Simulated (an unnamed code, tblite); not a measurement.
# CrCl porphine (C20H12ClCrN4): spin-state energies by level

Aim: set other spin states of CrCl porphine (C20H12ClCrN4) against its quartet, on many levels of theory.

The runs use the unnamed code, Gaussian basis; as each input shows.

The runs, in order: doublet, relaxed (GFN1-xTB, GFN2-xTB, PBE0-D4/def2-TZVP, PBE-D4/def2-TZVP, r2SCAN-D4/def2-TZVP, HF/def2-TZVP, revPBE-D4/def2-TZVP, LDA/def2-TZVP, HF/6-31G, B3LYP-D4/6-31G, MP2/def2-SVP, RPA/def2-SVP); the quartet's energies come from earlier runs.

**1. The geometry**

The geometry is that of the quartet, from an earlier relaxation (PBE-D4/def2-SVP).

38 atoms, charge 0, spin multiplicity 4.

Atoms are counted from 1 here; the program's logs count them from 0.

Bond lengths: C1–C2 1.373 Å, C1–C20 1.446 Å, C1–H25 1.096 Å, C2–C3 1.446 Å, C2–H26 1.097 Å, C3–C4 1.396 Å, C3–N21 1.382 Å, C4–C5 1.396 Å, C4–H27 1.099 Å, C5–C6 1.446 Å, C5–N24 1.382 Å, C6–C7 1.373 Å, C6–H28 1.096 Å, C7–C8 1.446 Å, C7–H29 1.097 Å, C8–C9 1.396 Å, C8–N24 1.382 Å, C9–C10 1.396 Å and more. Angles: C2–C1–C20 106.7°, C2–C1–H25 128.6°, C20–C1–H25 124.7°, C1–C2–C3 106.7°, C1–C2–H26 128.5°, C3–C2–H26 124.7°, C2–C3–C4 124.5°, C2–C3–N21 110.3°, C4–C3–N21 125.2°, C3–C4–C5 125.5°, C3–C4–H27 117.2°, C5–C4–H27 117.3°, C4–C5–C6 124.5°, C4–C5–N24 125.2°, C6–C5–N24 110.3°, C5–C6–C7 106.7°, C5–C6–H28 124.7°, C7–C6–H28 128.6° and more.

Formally the metal is d3. No spin-orbit coupling is included.

**2. Relaxing the doublet**

File in.yaml:

```yaml
crystal:
  periodic: [false, false, false]
  atoms:
    - {symbol: C, position_ang: [4.292313, 0.173013, -0.068990]}
    - {symbol: C, position_ang: [4.018973, 1.518095, -0.069591]}
    - {symbol: C, position_ang: [2.579311, 1.650349, -0.066612]}
    - {symbol: C, position_ang: [1.897183, 2.868695, -0.061105]}
    - {symbol: C, position_ang: [0.509188, 3.020973, -0.068703]}
    - {symbol: C, position_ang: [-0.174671, 4.294764, -0.072706]}
    - {symbol: C, position_ang: [-1.519792, 4.021365, -0.072482]}
    - {symbol: C, position_ang: [-1.652042, 2.581747, -0.068517]}
    - {symbol: C, position_ang: [-2.870488, 1.899852, -0.061797]}
    - {symbol: C, position_ang: [-3.022796, 0.511930, -0.068575]}
    - {symbol: C, position_ang: [-4.296598, -0.171787, -0.072537]}
    - {symbol: C, position_ang: [-4.023178, -1.516884, -0.072580]}
    - {symbol: C, position_ang: [-2.583481, -1.649207, -0.068436]}
    - {symbol: C, position_ang: [-1.901519, -2.867624, -0.060566]}
    - {symbol: C, position_ang: [-0.513566, -3.019981, -0.065900]}
    - {symbol: C, position_ang: [0.170196, -4.293761, -0.068290]}
    - {symbol: C, position_ang: [1.515330, -4.020416, -0.067732]}
    - {symbol: C, position_ang: [1.647678, -2.580787, -0.065004]}
    - {symbol: C, position_ang: [2.866126, -1.898792, -0.058112]}
    - {symbol: C, position_ang: [3.018521, -0.510835, -0.065531]}
    - {symbol: N, position_ang: [1.983112, 0.403935, -0.075859]}
    - {symbol: N, position_ang: [0.401265, -1.984570, -0.075527]}
    - {symbol: N, position_ang: [-1.987340, -0.402807, -0.077812]}
    - {symbol: N, position_ang: [-0.405624, 1.985592, -0.078003]}
    - {symbol: H, position_ang: [5.268683, -0.325923, -0.072454]}
    - {symbol: H, position_ang: [4.723335, 2.358435, -0.073641]}
    - {symbol: H, position_ang: [2.504020, 3.785008, -0.052682]}
    - {symbol: H, position_ang: [0.324351, 5.271112, -0.076684]}
    - {symbol: H, position_ang: [-2.360388, 4.725465, -0.076254]}
    - {symbol: H, position_ang: [-3.786827, 2.506705, -0.053039]}
    - {symbol: H, position_ang: [-5.273083, 0.327036, -0.076783]}
    - {symbol: H, position_ang: [-4.727381, -2.357352, -0.076830]}
    - {symbol: H, position_ang: [-2.508400, -3.783927, -0.051908]}
    - {symbol: H, position_ang: [-0.328950, -5.270058, -0.071718]}
    - {symbol: H, position_ang: [2.355850, -4.724583, -0.070637]}
    - {symbol: H, position_ang: [3.782485, -2.505562, -0.048838]}
    - {symbol: Cr, position_ang: [-0.002179, 0.000753, 0.163243]}
    - {symbol: Cl, position_ang: [-0.003317, 0.002233, 2.358695]}
basis:
  gaussian: {orbitals: def2-SVP, fitting: {mean_field: def2-universal-jkfit}}
magnetization: {spin_polarized: true, initial_magnetization: 1}
hamiltonian: {xc: pbe, dispersion: d4}
scf: {lower_state_search: "off"}
output: {orbitals: {seedname: orbitals}}
relax: {f_tol: 0.03, max_steps: 70}
```

Command:

```sh
> dft run in.yaml --threads 2 --pin off --events-out ev --progress --plain --max-ram 32768MiB --backend cuda --devices 0, --max-vram 18GiB
```

Log (excerpt; [...] marks lines left out):

```text
Functional definition: PBE
  name "PBE"
  cite "Perdew, Burke & Ernzerhof, Phys. Rev. Lett. 77, 3865 (1996) doi:10.1103/PhysRevLett.77.3865"
  parent pbe
[...]
2416 factors; integrals over basis functions are off by at most 1.9e-1 eV
[...]
mean field -67772.90520871 eV, -2490.6083282949 hartree, gradient 2.7e-6 eV, S^2 1.762605; 0 other end points of the search recorded, 0 dependent functions left out
[...]
reference -67772.90528978 eV, -2490.6083312742 hartree; 101, 100 occupied and 344, 345 virtual orbitals, 2416 factors
relax step   1: F+E_penalty+E_count = -67774.96931999 eV  Δ(F+E_penalty+E_count) = +0.000e0 eV  max|allowed force component| = 3.143e-1 eV/Å  Δτ_max = 0.0000 Å  (140 SCF iters, accepted)
[...]
relax step   4: F+E_penalty+E_count = -67774.97795123 eV  Δ(F+E_penalty+E_count) = -4.005e-4 eV  max|allowed force component| = 1.401e-2 eV/Å  Δτ_max = 0.0065 Å  (40 SCF iters, accepted)
[...]
relax step   5: F+E_penalty+E_count = -67774.97799669 eV  Δ(F+E_penalty+E_count) = -4.546e-5 eV  max|allowed force component| = 3.090e-3 eV/Å  Δτ_max = 0.0027 Å  (41 SCF iters, accepted)
Total energy: -67774.97807777 eV, -2490.6845048279 hartree
Atom 0 at     4.281188     0.170955    -0.079624 Å, force     0.000107     0.001593    -0.001936 eV/Å
Atom 1 at     4.007966     1.515517    -0.083386 Å, force     0.002092    -0.000899    -0.001444 eV/Å
[...]
Atom 23 at    -0.404765     1.982636    -0.062962 Å, force     0.000091    -0.000194    -0.001224 eV/Å
Atom 24 at     5.257017    -0.329091    -0.088641 Å, force    -0.000642    -0.001139    -0.000346 eV/Å
Atom 25 at     4.711370     2.356630    -0.095845 Å, force    -0.001246     0.000772    -0.000359 eV/Å
Atom 26 at     2.505310     3.783474    -0.060951 Å, force     0.000285    -0.000329    -0.000293 eV/Å
Atom 27 at     0.326019     5.269569    -0.078268 Å, force     0.000052    -0.000180     0.000337 eV/Å
Atom 28 at    -2.361204     4.723142    -0.073269 Å, force    -0.000010    -0.000051     0.000319 eV/Å
Atom 29 at    -3.786926     2.504438    -0.052603 Å, force    -0.000283    -0.000367    -0.000026 eV/Å
Atom 30 at    -5.261337     0.330167    -0.093535 Å, force     0.000624     0.001184    -0.000358 eV/Å
Atom 31 at    -4.715681    -2.355560    -0.098171 Å, force     0.001200    -0.000748    -0.000341 eV/Å
Atom 32 at    -2.509648    -3.782370    -0.060041 Å, force    -0.000285     0.000308    -0.000283 eV/Å
Atom 33 at    -0.330358    -5.268462    -0.074120 Å, force    -0.000042     0.000179     0.000343 eV/Å
Atom 34 at     2.356864    -4.722040    -0.067264 Å, force     0.000012     0.000066     0.000324 eV/Å
Atom 35 at     3.782580    -2.503325    -0.047267 Å, force     0.000259     0.000361    -0.000017 eV/Å
Atom 36 at    -0.002285     0.000669     0.183304 Å, force    -0.000022    -0.000006    -0.001694 eV/Å
Atom 37 at    -0.003334     0.001705     2.358120 Å, force     0.000040    -0.000061     0.001584 eV/Å
Dipole moment:     0.000209    -0.000201    -0.445862 e Å
Checks for a lower state left out: stability, starts, cluster_reference, orbital_swaps, neighbouring_geometries, increment
```

Run time: 54 s. Hardware: 1 × H100 (card shared with other runs) with 2 threads of AMD EPYC 7R13, shared host.

Step by step:

| step | energy from step 1 (eV) | largest force component (eV/Å) |
| --- | --- | --- |
| 1 | 0.0000 | 0.3143 |
| 2 | -0.0066 | 0.1691 |
| 3 | -0.0082 | 0.0457 |
| 4 | -0.0086 | 0.0140 |
| 5 | -0.0087 | 0.0031 |

The force was under the threshold of 0.03 eV/Å already at step 4, but the program went on to step 5.

Distances of close pairs at the start and the end, largest changes first:

| bond | before (Å) | after (Å) | change (Å) |
| --- | --- | --- | --- |
| Cr37–Cl38 | 2.195 | 2.175 | -0.021 |
| N23–Cr37 | 2.040 | 2.025 | -0.015 |
| N21–Cr37 | 2.040 | 2.025 | -0.015 |
| C13–N23 | 1.382 | 1.386 | +0.004 |
| C20–N21 | 1.382 | 1.386 | +0.004 |
| C3–N21 | 1.382 | 1.386 | +0.004 |
| C10–N23 | 1.382 | 1.386 | +0.004 |
| C19–C20 | 1.396 | 1.394 | -0.003 |

**3. Doublet, first pass, PBE0-D4/def2-SVP**

start.molden holds the orbitals of an earlier run on this state, given as this run's starting guess.

File in.yaml:

```yaml
crystal:
  periodic: [false, false, false]
  atoms:
    - {symbol: C, position_ang: [4.281188, 0.170955, -0.079624]}
    - {symbol: C, position_ang: [4.007966, 1.515517, -0.083386]}
    - {symbol: C, position_ang: [2.569589, 1.649170, -0.068994]}
    - {symbol: C, position_ang: [1.895668, 2.868994, -0.061270]}
    - {symbol: C, position_ang: [0.508359, 3.021445, -0.061493]}
    - {symbol: C, position_ang: [-0.173860, 4.293652, -0.069242]}
    - {symbol: C, position_ang: [-1.519845, 4.019992, -0.066590]}
    - {symbol: C, position_ang: [-1.650948, 2.582293, -0.057771]}
    - {symbol: C, position_ang: [-2.868748, 1.900409, -0.055444]}
    - {symbol: C, position_ang: [-3.013185, 0.514360, -0.066534]}
    - {symbol: C, position_ang: [-4.285515, -0.169867, -0.083269]}
    - {symbol: C, position_ang: [-4.012296, -1.514432, -0.085745]}
    - {symbol: C, position_ang: [-2.573931, -1.648073, -0.069956]}
    - {symbol: C, position_ang: [-1.900011, -2.867887, -0.060567]}
    - {symbol: C, position_ang: [-0.512702, -3.020326, -0.059371]}
    - {symbol: C, position_ang: [0.169519, -4.292540, -0.065467]}
    - {symbol: C, position_ang: [1.515501, -4.018882, -0.061885]}
    - {symbol: C, position_ang: [1.646600, -2.581177, -0.054156]}
    - {symbol: C, position_ang: [2.864403, -1.899300, -0.051378]}
    - {symbol: C, position_ang: [3.008845, -0.513260, -0.063470]}
    - {symbol: N, position_ang: [1.967113, 0.400940, -0.065514]}
    - {symbol: N, position_ang: [0.400425, -1.981516, -0.060904]}
    - {symbol: N, position_ang: [-1.971455, -0.399848, -0.066950]}
    - {symbol: N, position_ang: [-0.404765, 1.982636, -0.062962]}
    - {symbol: H, position_ang: [5.257017, -0.329091, -0.088641]}
    - {symbol: H, position_ang: [4.711370, 2.356630, -0.095845]}
    - {symbol: H, position_ang: [2.505310, 3.783474, -0.060951]}
    - {symbol: H, position_ang: [0.326019, 5.269569, -0.078268]}
    - {symbol: H, position_ang: [-2.361204, 4.723142, -0.073269]}
    - {symbol: H, position_ang: [-3.786926, 2.504438, -0.052603]}
    - {symbol: H, position_ang: [-5.261337, 0.330167, -0.093535]}
    - {symbol: H, position_ang: [-4.715681, -2.355560, -0.098171]}
    - {symbol: H, position_ang: [-2.509648, -3.782370, -0.060041]}
    - {symbol: H, position_ang: [-0.330358, -5.268462, -0.074120]}
    - {symbol: H, position_ang: [2.356864, -4.722040, -0.067264]}
    - {symbol: H, position_ang: [3.782580, -2.503325, -0.047267]}
    - {symbol: Cr, position_ang: [-0.002285, 0.000669, 0.183304]}
    - {symbol: Cl, position_ang: [-0.003334, 0.001705, 2.358120]}
basis:
  gaussian: {orbitals: def2-SVP, fitting: {mean_field: def2-universal-jkfit}, initial_orbitals: start.molden}
magnetization: {spin_polarized: true, initial_magnetization: 1}
hamiltonian: {xc: pbe0, dispersion: d4}
output: {orbitals: {seedname: orbitals}}
```

Same command.

Log (excerpt; [...] marks lines left out):

```text
Functional definition: PBE0
  name "PBE0"
  cite "Adamo & Barone, J. Chem. Phys. 110, 6158 (1999) doi:10.1063/1.478522"
  cite "Perdew, Burke & Ernzerhof, Phys. Rev. Lett. 77, 3865 (1996) doi:10.1103/PhysRevLett.77.3865"
  parent pbe
[...]
2416 factors; integrals over basis functions are off by at most 1.9e-1 eV
[...]
mean field -67775.15285807 eV, -2490.6909278855 hartree, gradient 4.2e-6 eV, S^2 1.754235; 9 other end points of the search recorded, 0 dependent functions left out
reference -67775.15292117 eV, -2490.6909302045 hartree; 101, 100 occupied and 344, 345 virtual orbitals, 2416 factors
Total energy: -67776.95852116 eV, -2490.7572847801 hartree
```

Run time: 50 s. Hardware: 1 × H100 (card shared with other runs) with 2 threads of AMD EPYC 7R13, shared host.

HOMO -5.87 eV, LUMO -2.78 eV (over both spins); ⟨S²⟩ 1.754 (pure: 0.75); the next solution that the search met lies 0.002 eV higher. Doubts: spin contamination.

**4. Doublet, GFN1-xTB**

Tight binding, by tblite at 300 K electronic temperature and without a spin-polarisation term:

```python
tblite.interface.Calculator('GFN1-xTB', numbers, positions, charge=0, uhf=1).singlepoint()
```

Energy -1841.5413 eV.

**5. Doublet, GFN2-xTB**

Tight binding, by tblite at 300 K electronic temperature and without a spin-polarisation term:

```python
tblite.interface.Calculator('GFN2-xTB', numbers, positions, charge=0, uhf=1).singlepoint()
```

Energy -1832.8386 eV.

**6. Doublet, PBE0-D4/def2-TZVP**

Edit in.yaml of step 3 so:

```diff
@@ -42,5 +42,6 @@
 basis:
-  gaussian: {orbitals: def2-SVP, fitting: {mean_field: def2-universal-jkfit}, initial_orbitals: start.molden}
+  gaussian: {orbitals: def2-TZVP, fitting: {mean_field: def2-universal-jkfit}, initial_orbitals: start.molden}
 magnetization: {spin_polarized: true, initial_magnetization: 1}
 hamiltonian: {xc: pbe0, dispersion: d4}
+scf: {omitted_lower_state_checks: [starts]}
 output: {orbitals: {seedname: orbitals}}
```

Launched as before.

Log (excerpt; [...] marks lines left out):

```text
Functional definition: PBE0
  name "PBE0"
  cite "Adamo & Barone, J. Chem. Phys. 110, 6158 (1999) doi:10.1063/1.478522"
  cite "Perdew, Burke & Ernzerhof, Phys. Rev. Lett. 77, 3865 (1996) doi:10.1103/PhysRevLett.77.3865"
  parent pbe
[...]
2416 factors; integrals over basis functions are off by at most 3.9e-1 eV
[...]
mean field -67811.46669766 eV, -2492.0254368758 hartree, gradient 5.8e-6 eV, S^2 1.763661; 0 other end points of the search recorded, 0 dependent functions left out
reference -67811.46675613 eV, -2492.0254390248 hartree; 101, 100 occupied and 797, 798 virtual orbitals, 2416 factors
Total energy: -67813.27235612 eV, -2492.0917936004 hartree
Checks for a lower state left out: starts
```

Run time: 27 s. Hardware: 1 × H100 (card shared with other runs) with 2 threads of AMD EPYC 7R13, shared host; peak host memory 1.6 GiB.

From the report: HOMO -5.88 eV, LUMO -2.82 eV (over both spins); ⟨S²⟩ 1.764 (pure: 0.75). Doubts: spin contamination.

**7. Doublet, PBE-D4/def2-TZVP**

Edit in.yaml of step 6 so:

```diff
@@ -44,3 +44,3 @@
 magnetization: {spin_polarized: true, initial_magnetization: 1}
-hamiltonian: {xc: pbe0, dispersion: d4}
+hamiltonian: {xc: pbe, dispersion: d4}
 scf: {omitted_lower_state_checks: [starts]}
```

Same command.

Log:

```text
Functional definition: PBE
  name "PBE"
  cite "Perdew, Burke & Ernzerhof, Phys. Rev. Lett. 77, 3865 (1996) doi:10.1103/PhysRevLett.77.3865"
  parent pbe
  parameter kappa = 0.804
  parameter beta = 0.06672455060314922
  exchange = pbe_x(kappa = kappa, mu = beta*pi^2/3)
  correlation = pbe_c(beta = beta)
these checks for a lower state are left out or cut short: starts
2416 factors; integrals over basis functions are off by at most 3.9e-1 eV
mean field evaluation 1: about -67808.7095 eV, gradient 1.6e1 eV
mean field evaluation 2: about -67809.3867 eV, gradient 8.8e-1 eV
mean field evaluation 4: about -67809.4365 eV, gradient 5.8e-3 eV
mean field evaluation 8: about -67809.4498 eV, gradient 5.5e-3 eV
mean field evaluation 16: about -67809.4498 eV, gradient 1.1e-5 eV
mean field -67809.44980054 eV, -2491.9513172739 hartree, gradient 9.0e-6 eV, S^2 1.761460; 0 other end points of the search recorded, 0 dependent functions left out
reference -67809.44988080 eV, -2491.9513202234 hartree; 101, 100 occupied and 797, 798 virtual orbitals, 2416 factors
Total energy: -67811.51890040 eV, -2492.0273552914 hartree
Checks for a lower state left out: starts
```

It took 21 s on 1 × H100 (card shared with other runs) with 2 threads of AMD EPYC 7R13, shared host; peak host memory 1.6 GiB.

HOMO -4.14 eV, LUMO -3.67 eV (over both spins); ⟨S²⟩ 1.761 (pure: 0.75). Doubts: spin contamination.

**8. Doublet, r2SCAN-D4/def2-TZVP**

Edit in.yaml of step 7 so:

```diff
@@ -44,3 +44,3 @@
 magnetization: {spin_polarized: true, initial_magnetization: 1}
-hamiltonian: {xc: pbe, dispersion: d4}
+hamiltonian: {xc: r2scan, dispersion: d4}
 scf: {omitted_lower_state_checks: [starts]}
```

The command is unchanged.

Log (excerpt; [...] marks lines left out):

```text
Functional definition: r2SCAN
  name "r2SCAN"
  cite "Furness, Kaplan, Ning, Perdew & Sun, J. Phys. Chem. Lett. 11, 8208 (2020) doi:10.1021/acs.jpclett.0c02405"
  cite "Furness, Kaplan, Ning, Perdew & Sun, J. Phys. Chem. Lett. 11, 9248 (2020) doi:10.1021/acs.jpclett.0c03077"
  parent r2scan
[...]
2416 factors; integrals over basis functions are off by at most 3.9e-1 eV
[...]
mean field -67837.54150521 eV, -2492.9836683792 hartree, gradient 4.2e-6 eV, S^2 1.769769; 0 other end points of the search recorded, 0 dependent functions left out
reference -67837.54153253 eV, -2492.9836693832 hartree; 101, 100 occupied and 797, 798 virtual orbitals, 2416 factors
Total energy: -67838.15390949 eV, -2493.0061738214 hartree
Checks for a lower state left out: starts
```

Run time: 37 s. Hardware: 1 × H100 (card shared with other runs) with 2 threads of AMD EPYC 7R13, shared host; peak host memory 1.9 GiB.

HOMO -4.44 eV, LUMO -3.45 eV (over both spins); ⟨S²⟩ 1.770 (pure: 0.75). Doubts: spin contamination.

**9. Doublet, HF/def2-TZVP**

Edit in.yaml of step 8 so:

```diff
@@ -44,3 +44,3 @@
 magnetization: {spin_polarized: true, initial_magnetization: 1}
-hamiltonian: {xc: r2scan, dispersion: d4}
+hamiltonian: {xc: hf}
 scf: {omitted_lower_state_checks: [starts]}
```

The command is unchanged.

Log:

```text
Functional definition: HF
  name "HF"
  cite "Fock, Z. Phys. 61, 126 (1930) doi:10.1007/BF01340294"
  parent pbe
  exchange = exact_x
  correlation = 0
these checks for a lower state are left out or cut short: starts
2416 factors; integrals over basis functions are off by at most 3.9e-1 eV
mean field evaluation 1: about -67625.3262 eV, gradient 4.4e1 eV
mean field evaluation 2: about -67629.9572 eV, gradient 4.2e0 eV
mean field evaluation 4: about -67630.5828 eV, gradient 1.5e0 eV
mean field evaluation 8: about -67631.1767 eV, gradient 8.7e-2 eV
mean field evaluation 16: about -67631.2019 eV, gradient 7.0e-4 eV
mean field -67631.20188472 eV, -2485.4008271882 hartree, gradient 5.7e-6 eV, S^2 3.704725; 0 other end points of the search recorded, 0 dependent functions left out
reference -67631.20188472 eV, -2485.4008271882 hartree; 101, 100 occupied and 797, 798 virtual orbitals, 2416 factors
Total energy: -67631.20188472 eV, -2485.4008271882 hartree
Checks for a lower state left out: starts
```

It took 42 s on 1 × H100 (card shared with other runs) with 2 threads of AMD EPYC 7R13, shared host.

From the report: HOMO -7.35 eV, LUMO 0.91 eV (over both spins); ⟨S²⟩ 3.705 (pure: 0.75). Doubts: spin contamination.

**10. Doublet, revPBE-D4/def2-TZVP**

Edit in.yaml of step 9 so:

```diff
@@ -44,3 +44,3 @@
 magnetization: {spin_polarized: true, initial_magnetization: 1}
-hamiltonian: {xc: hf}
+hamiltonian: {xc: {name: revPBE}, dispersion: d4}
 scf: {omitted_lower_state_checks: [starts]}
```

Same command.

Log (excerpt; [...] marks lines left out):

```text
Functional definition: revPBE
  name "revPBE"
  cite "Zhang & Yang, Phys. Rev. Lett. 80, 890 (1998) doi:10.1103/PhysRevLett.80.890"
  cite "Perdew, Burke & Ernzerhof, Phys. Rev. Lett. 77, 3865 (1996) doi:10.1103/PhysRevLett.77.3865"
[...]
2416 factors; integrals over basis functions are off by at most 3.9e-1 eV
[...]
mean field -67840.98174750 eV, -2493.1100949518 hartree, gradient 2.7e-6 eV, S^2 1.762141; 0 other end points of the search recorded, 0 dependent functions left out
reference -67840.98184975 eV, -2493.1100987091 hartree; 101, 100 occupied and 797, 798 virtual orbitals, 2416 factors
Total energy: -67846.78704652 eV, -2493.3234357558 hartree
Checks for a lower state left out: starts
```

Wall time 39 s (1 × H100 (card shared with other runs) with 2 threads of AMD EPYC 7R13, shared host); peak host memory 1.6 GiB.

From the report: HOMO -4.07 eV, LUMO -3.56 eV (over both spins); ⟨S²⟩ 1.762 (pure: 0.75). Doubts: spin contamination.

**11. Doublet, LDA/def2-TZVP**

Edit in.yaml of step 10 so:

```diff
@@ -44,3 +44,3 @@
 magnetization: {spin_polarized: true, initial_magnetization: 1}
-hamiltonian: {xc: {name: revPBE}, dispersion: d4}
+hamiltonian: {xc: lda}
 scf: {omitted_lower_state_checks: [starts]}
```

Same command.

Log:

```text
Functional definition: SPW92
  name "SPW92"
  cite "Dirac, Proc. Camb. Phil. Soc. 26, 376 (1930) doi:10.1017/S0305004100016108"
  cite "Slater, Phys. Rev. 81, 385 (1951) doi:10.1103/PhysRev.81.385"
  cite "Perdew & Wang, Phys. Rev. B 45, 13244 (1992) doi:10.1103/PhysRevB.45.13244"
  exchange = slater_x
  correlation = pw_c
these checks for a lower state are left out or cut short: starts
2416 factors; integrals over basis functions are off by at most 3.9e-1 eV
mean field evaluation 1: about -67513.2989 eV, gradient 6.1e1 eV
mean field evaluation 2: about -67515.6567 eV, gradient 2.9e0 eV
mean field evaluation 4: about -67515.8919 eV, gradient 5.1e-2 eV
mean field evaluation 8: about -67515.8983 eV, gradient 7.5e-3 eV
mean field evaluation 16: about -67515.8983 eV, gradient 3.3e-5 eV
mean field -67515.89834701 eV, -2481.1635003331 hartree, gradient 1.9e-6 eV, S^2 1.760852; 0 other end points of the search recorded, 0 dependent functions left out
reference -67515.89841991 eV, -2481.1635030120 hartree; 101, 100 occupied and 797, 798 virtual orbitals, 2416 factors
Total energy: -67515.89841991 eV, -2481.1635030120 hartree
Checks for a lower state left out: starts
```

Run time: 31 s. Hardware: 1 × H100 (card shared with other runs) with 2 threads of AMD EPYC 7R13, shared host; peak host memory 1.5 GiB.

HOMO -4.21 eV, LUMO -4.15 eV (over both spins); ⟨S²⟩ 1.761 (pure: 0.75). Doubts: spin contamination.

(Continued in part 2 of 2.)
